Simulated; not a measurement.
**Molecular dynamics of ZrNbB2**

The input (input.yaml):

```yaml
accuracy: low
crystal:
  lattice:
    - [6.592087, 0.0, 0.0]
    - [0.0, 3.537471, 9.48037]
    - [0.0, -3.537471, 9.48037]
  atoms:
    - { symbol: Zr, position: [-0.04019076, 0.06669673, 0.02869171] }
    - { symbol: Nb, position: [0.18034542, 0.43908653, 0.42115364] }
    - { symbol: B, position: [0.1846823, 0.23931745, 0.20092323] }
    - { symbol: B, position: [-0.09151288, 0.14306395, 0.24337566] }
    - { symbol: Zr, position: [-0.01008232, 0.09650295, 0.51017113] }
    - { symbol: Nb, position: [0.25727949, 0.43176079, 0.91845185] }
    - { symbol: B, position: [0.20999363, 0.25696762, 0.75567391] }
    - { symbol: B, position: [-0.04208184, 0.23885561, 0.66832188] }
    - { symbol: Zr, position: [-0.0353744, 0.61168722, 0.03605205] }
    - { symbol: Nb, position: [0.25171847, 0.88140264, 0.45659156] }
    - { symbol: B, position: [0.17462567, 0.79126262, 0.31142659] }
    - { symbol: B, position: [-0.0676091, 0.72465538, 0.23918912] }
    - { symbol: Zr, position: [0.0001693, 0.53660472, 0.58644945] }
    - { symbol: Nb, position: [0.25187806, 0.92538886, 0.9058922] }
    - { symbol: B, position: [0.20944112, 0.78038038, 0.76426113] }
    - { symbol: B, position: [-0.04743563, 0.73286855, 0.69582585] }
    - { symbol: Zr, position: [0.46439615, 0.09943096, 0.03802293] }
    - { symbol: Nb, position: [0.68687526, 0.42540162, 0.44101025] }
    - { symbol: B, position: [0.70506832, 0.2406666, 0.25083546] }
    - { symbol: B, position: [0.48572315, 0.21293837, 0.20615959] }
    - { symbol: Zr, position: [0.47184943, 0.04273723, 0.57270001] }
    - { symbol: Nb, position: [0.76960023, 0.39740228, 0.95159485] }
    - { symbol: B, position: [0.69618954, 0.27054445, 0.74650233] }
    - { symbol: B, position: [0.45333748, 0.23504146, 0.67949403] }
    - { symbol: Zr, position: [0.44620276, 0.55093917, 0.0806475] }
    - { symbol: Nb, position: [0.74388354, 0.88255956, 0.43714037] }
    - { symbol: B, position: [0.71189089, 0.72915621, 0.3001527] }
    - { symbol: B, position: [0.51109017, 0.72359139, 0.21873908] }
    - { symbol: Zr, position: [0.5149402, 0.58941518, 0.54560287] }
    - { symbol: Nb, position: [0.70860223, 0.88112946, 0.93514193] }
    - { symbol: B, position: [0.70237311, 0.74421088, 0.78399137] }
    - { symbol: B, position: [0.52480286, 0.67860281, 0.71273367] }
basis:
  ecutwfc: 420.0
kpoints:
  mp_grid: { grid: [2, 2, 2] }
hamiltonian:
  xc: pbe
  dispersion: d3bj
scf:
  occupations: { method: fermi_dirac, width: 0.3 }
  lower_state_search: "off"
  max_iter: 86
md:
  timestep: 4
  n_steps: 200
  ensemble: nve
  temperature: 2100.0
  initial_velocities: maxwell_boltzmann
  seed: 597539
```

Run as:

```bash
$ dft run input.yaml --threads 4 --pin off --max-ram 10240MiB --backend cpu --events-out ev --progress --plain --runs-dir out
```

It goes on from the last frame of an earlier run, with new velocities.

Output, in part (step lines):

```
md step     0: t =     0.00 fs  T =  2100.0 K  F+E_penalty+E_count = -72405.78711545 eV  E_kin = 8.414826 eV  conserved = -72397.37228952 eV  (7 SCF iters)
[... lines left out ...]
```

The steps, from the saved trajectory:

```csv
time (fs),T (K),potential energy less start (eV),conserved less start (meV/atom)
0,2100,0.000,0.00
24,2991,-3.606,-1.13
48,2751,-2.613,-0.08
72,2974,-3.590,-2.80
96,2492,-1.677,-3.30
120,2538,-1.807,-1.58
144,2805,-2.884,-1.84
168,3547,-5.884,-2.68
192,2190,-0.379,-0.53
216,2600,-2.069,-2.07
240,2718,-2.505,-0.96
264,3047,-3.846,-1.61
288,2647,-2.219,-0.87
312,2924,-3.379,-2.42
336,2586,-1.989,-1.29
360,2670,-2.346,-1.97
384,2647,-2.227,-1.12
408,2790,-2.816,-1.56
432,2904,-3.291,-2.18
456,2782,-2.716,0.51
480,2371,-1.175,-2.76
504,3053,-3.935,-3.67
528,2925,-3.351,-1.43
552,3104,-4.110,-2.72
576,2397,-1.284,-2.90
600,2646,-2.303,-3.59
624,3026,-3.788,-2.46
648,2831,-3.009,-2.46
672,3115,-4.249,-5.61
696,2983,-3.698,-4.94
720,2392,-1.181,-0.41
744,2460,-1.481,-1.19
768,3148,-4.329,-4.11
792,2760,-2.721,-2.41
```

All steps were run. The conserved energy wandered by up to 7.3 meV per atom (net -1.4 meV per atom), which is poor conservation. The kinetic energy rose, since the run started high on the potential surface and went downhill. A run of 0.8 ps of so small a system gives no equilibrium averages. Limits of this set-up: coarse k mesh, low accuracy level.

Mean squared displacements from the first frame to the last, about the centre of mass: Zr 0.15 Å², Nb 0.13 Å², B 0.27 Å².

Last frame:

```xyz
32
Lattice="6.5921 0.0000 0.0000 0.0000 3.5375 9.4804 0.0000 -3.5375 9.4804" Properties=species:S:1:pos:R:3
Zr -0.103 -0.068 1.016
Nb 1.195 -0.194 8.127
B 1.597 0.003 4.482
B -0.195 0.123 3.724
Zr -0.040 -1.682 6.005
Nb 1.354 -1.761 12.469
B 1.531 -1.619 9.769
B -0.287 -1.562 8.894
Zr 0.044 2.084 5.618
Nb 1.571 1.485 12.662
B 1.457 1.771 9.767
B -0.046 1.772 8.909
Zr -0.188 0.004 10.758
Nb 1.517 -0.075 17.534
B 2.081 -0.126 15.339
B -0.370 0.247 13.308
Zr 2.894 0.171 1.256
Nb 4.838 0.163 8.074
B 4.927 0.061 5.043
B 3.300 -0.162 3.802
Zr 3.208 -1.772 6.219
Nb 4.734 -1.737 12.669
B 4.487 -1.740 9.878
B 3.054 -1.337 8.896
Zr 3.300 1.661 5.693
Nb 4.621 1.700 12.590
B 4.679 1.704 10.027
B 3.544 1.675 8.833
Zr 3.101 -0.028 10.614
Nb 4.969 -0.150 17.565
B 4.840 0.098 14.283
B 3.174 0.405 13.845
```

Run time: 8.3 min on 4 threads of AMD EPYC 9R45 96-Core Processor (Zen 5), on a shared host, peak memory 2.4 GiB.
